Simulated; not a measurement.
# Ge2Sb2Te5: interstitial Li

What does interstitial Li do to the electrons of Ge2Sb2Te5 (Cm host)? The defect is relaxed in a supercell and its densities are compared with the perfect crystal's.

Program: an electronic-structure code. Level of theory: DFT PBE, scalar-relativistic, plane waves, PAW. These are calculated values, not measurements.

### 1 The structure to begin with

It takes space group Cm (No. 8, monoclinic). The conventional cell has a = 13.678 Å, b = 6.132 Å, c = 9.672 Å, α = 90.00°, β = 134.93°, γ = 90.00°. Around Ge (site symmetry m) lie 6 Te at 2.85 to 3.20 Å. Ge (site symmetry m) has 6 Te at 2.82 to 3.19 Å in its first shell of neighbours. Around Sb (site symmetry m) lie 6 Te at 2.98 to 3.20 Å. Sb (site symmetry m) has 6 Te at 2.95 to 3.19 Å in its first shell of neighbours. Te (site symmetry m) has 3 Sb at 2.98 to 3.07 Å and 2 Ge at 3.05 to 3.20 Å in its first shell of neighbours. Te (site symmetry m) is surrounded by 2 Ge at 2.95 to 3.00 Å and 2 Sb at 3.02 to 3.06 Å. Te (site symmetry m) is surrounded by 3 Ge at 2.82 to 3.07 Å and 2 Sb at 3.14 to 3.19 Å. Te (site symmetry m) has 2 Sb at 2.95 to 3.20 Å and 3 Ge at 3.07 to 3.08 Å in its first shell of neighbours. Only part of the 9 independent sites is listed.

Coordinates:

```cif
data_structure
_symmetry_space_group_name_H-M 'P 1'
_symmetry_Int_Tables_number 1
_cell_length_a 9.6838
_cell_length_b 11.4522
_cell_length_c 11.4522
_cell_angle_alpha 64.748
_cell_angle_beta 89.940
_cell_angle_gamma 89.940
_cell_volume 1148.69
loop_
_atom_site_label
_atom_site_type_symbol
_atom_site_fract_x
_atom_site_fract_y
_atom_site_fract_z
_atom_site_occupancy
Ge1 Ge 0.49734 0.75685 0.75685 1
Ge2 Ge 0.49734 0.25685 0.25685 1
Ge3 Ge 0.99734 0.75685 0.25685 1
Ge4 Ge 0.99734 0.25685 0.75685 1
Ge5 Ge 0.28429 0.95177 0.95177 1
Ge6 Ge 0.28429 0.45177 0.45177 1
Ge7 Ge 0.78429 0.95177 0.45177 1
Ge8 Ge 0.78429 0.45177 0.95177 1
Sb1 Sb 0.11187 0.15274 0.15274 1
Sb2 Sb 0.11187 0.65274 0.65274 1
Sb3 Sb 0.61187 0.15274 0.65274 1
Sb4 Sb 0.61187 0.65274 0.15274 1
Sb5 Sb 0.40171 0.34308 0.84308 1
Sb6 Sb 0.40171 0.84308 0.34308 1
Sb7 Sb 0.90171 0.34308 0.34308 1
Sb8 Sb 0.90171 0.84308 0.84308 1
Te1 Te 0.39996 0.09858 0.09858 1
Te2 Te 0.39996 0.59858 0.59858 1
Te3 Te 0.89996 0.09858 0.59858 1
Te4 Te 0.89996 0.59858 0.09858 1
Te5 Te 0.20652 0.80164 0.80164 1
Te6 Te 0.20652 0.30164 0.30164 1
Te7 Te 0.70652 0.80164 0.30164 1
Te8 Te 0.70652 0.30164 0.80164 1
Te9 Te 0.00832 0.99906 0.99906 1
Te10 Te 0.00832 0.49906 0.49906 1
Te11 Te 0.50832 0.99906 0.49906 1
Te12 Te 0.50832 0.49906 0.99906 1
Te13 Te 0.29529 0.70041 0.20041 1
Te14 Te 0.29529 0.20041 0.70041 1
Te15 Te 0.79529 0.70041 0.70041 1
Te16 Te 0.79529 0.20041 0.20041 1
Te17 Te 0.09470 0.89587 0.39587 1
Te18 Te 0.09470 0.39587 0.89587 1
Te19 Te 0.59470 0.89587 0.89587 1
Te20 Te 0.59470 0.39587 0.39587 1
```

The runs take a perfect supercell of 36 atoms; the defect goes to fractional position (0.917, 0.250, 0.917).

### 2 The perfect supercell

File input.yaml:

```yaml
crystal:
  lattice:
    - [6.847295, 0.0, 6.847609]
    - [-6.830977, 6.132012, 6.847609]
    - [-6.830977, -6.132012, 6.847609]
  atoms:
    - { symbol: Ge, position: [0.497343, 0.756851, 0.756851] }
    - { symbol: Ge, position: [0.497343, 0.256851, 0.256851] }
    - { symbol: Ge, position: [0.997343, 0.756851, 0.256851] }
    - { symbol: Ge, position: [0.997343, 0.256851, 0.756851] }
    - { symbol: Ge, position: [0.284287, 0.951771, 0.951771] }
    - { symbol: Ge, position: [0.284287, 0.451771, 0.451771] }
    - { symbol: Ge, position: [0.784287, 0.951771, 0.451771] }
    - { symbol: Ge, position: [0.784287, 0.451771, 0.951771] }
    - { symbol: Sb, position: [0.11187, 0.152741, 0.152741] }
    - { symbol: Sb, position: [0.11187, 0.652741, 0.652741] }
    - { symbol: Sb, position: [0.61187, 0.152741, 0.652741] }
    - { symbol: Sb, position: [0.61187, 0.652741, 0.152741] }
    - { symbol: Sb, position: [0.401708, 0.343082, 0.843082] }
    - { symbol: Sb, position: [0.401708, 0.843082, 0.343082] }
    - { symbol: Sb, position: [0.901708, 0.343082, 0.343082] }
    - { symbol: Sb, position: [0.901708, 0.843082, 0.843082] }
    - { symbol: Te, position: [0.399959, 0.098579, 0.098579] }
    - { symbol: Te, position: [0.399959, 0.598579, 0.598579] }
    - { symbol: Te, position: [0.899959, 0.098579, 0.598579] }
    - { symbol: Te, position: [0.899959, 0.598579, 0.098579] }
    - { symbol: Te, position: [0.206519, 0.801642, 0.801642] }
    - { symbol: Te, position: [0.206519, 0.301642, 0.301642] }
    - { symbol: Te, position: [0.706519, 0.801642, 0.301642] }
    - { symbol: Te, position: [0.706519, 0.301642, 0.801642] }
    - { symbol: Te, position: [0.008324, 0.999056, 0.999056] }
    - { symbol: Te, position: [0.008324, 0.499056, 0.499056] }
    - { symbol: Te, position: [0.508324, 0.999056, 0.499056] }
    - { symbol: Te, position: [0.508324, 0.499056, 0.999056] }
    - { symbol: Te, position: [0.295288, 0.700412, 0.200412] }
    - { symbol: Te, position: [0.295288, 0.200412, 0.700412] }
    - { symbol: Te, position: [0.795288, 0.700412, 0.700412] }
    - { symbol: Te, position: [0.795288, 0.200412, 0.200412] }
    - { symbol: Te, position: [0.094702, 0.895866, 0.395866] }
    - { symbol: Te, position: [0.094702, 0.395866, 0.895866] }
    - { symbol: Te, position: [0.594702, 0.895866, 0.895866] }
    - { symbol: Te, position: [0.594702, 0.395866, 0.395866] }
basis:
  ecutwfc: 420
  fft_grid_basis: typed
kpoints:
  mp_grid: { grid: [1, 1, 1] }
hamiltonian:
  xc: pbe
  pseudopotentials: { kind: paw }
scf:
  occupations: { method: gaussian, width: 0.05 }
output:
  forces: true
  stress: false
  eigenvalues: true
  bader: false
  write_density: true
  volumetric_format: npy
```

Launch:

```console
$ dft run input.yaml --threads 8 --pin off --max-ram 16384MiB --backend cpu --events-out ev --progress --plain --runs-dir out
```

Standard output, shortened:

```text
Warning: RAYON_NUM_THREADS=8 ignored (pool sized by the plan → 8); use --threads N
[...]
Pseudopotentials: kind: paw
Pseudopotential: Ge, paw, valence charge 14, recommended cutoff 420 eV (normal), Ge.paw
Pseudopotential: Sb, paw, valence charge 15, recommended cutoff 420 eV (normal), Sb.paw
Pseudopotential: Te, paw, valence charge 16, recommended cutoff 420 eV (normal), Te.paw
Functional definition: PBE
[...]
Crystal: 36 atoms, lattice volume = 1148.691 Å³
Basis set: ecut = 420 eV, 22449 PW (Γ), exchange–correlation on 144×160×160 points (8 copies of the dense FFT grid, shifted against one another)
Bands: 332, of which v1, the nominal top of the filled ones, is band 276 counted from 1 (275 counted from 0)
[...]
SCF converged after 10 iterations
Free energy (F): -225834.754709 eV
[...]
E sigma→0 (E₀):  -225834.754664 eV
Entropy (-TS):   -0.000090 eV (-0.002 meV/atom)
Fermi energy:    8.173293 eV
[...]
--- Forces (eV/Å), atoms counted from 1 ---
  atom   1  Ge    -0.09860534    -0.00000000     0.44143437
  atom   2  Ge    -0.09860534    -0.00000000     0.44143437
  atom   3  Ge    -0.09860534    -0.00000000     0.44143437
  atom   4  Ge    -0.09860534    -0.00000000     0.44143437
  atom   5  Ge    -0.07472764    -0.00000000     0.08806461
  atom   6  Ge    -0.07472764    -0.00000000     0.08806461
  atom   7  Ge    -0.07472764    -0.00000000     0.08806461
  atom   8  Ge    -0.07472764    -0.00000000     0.08806461
[...]
--- Band table (eV) ---
[...]
```

Wall time 2.7 s (8 threads of Intel Xeon 6975P-C (Granite Rapids), shared host); peak memory 1.6 GiB.

[end of part 1 of 4]
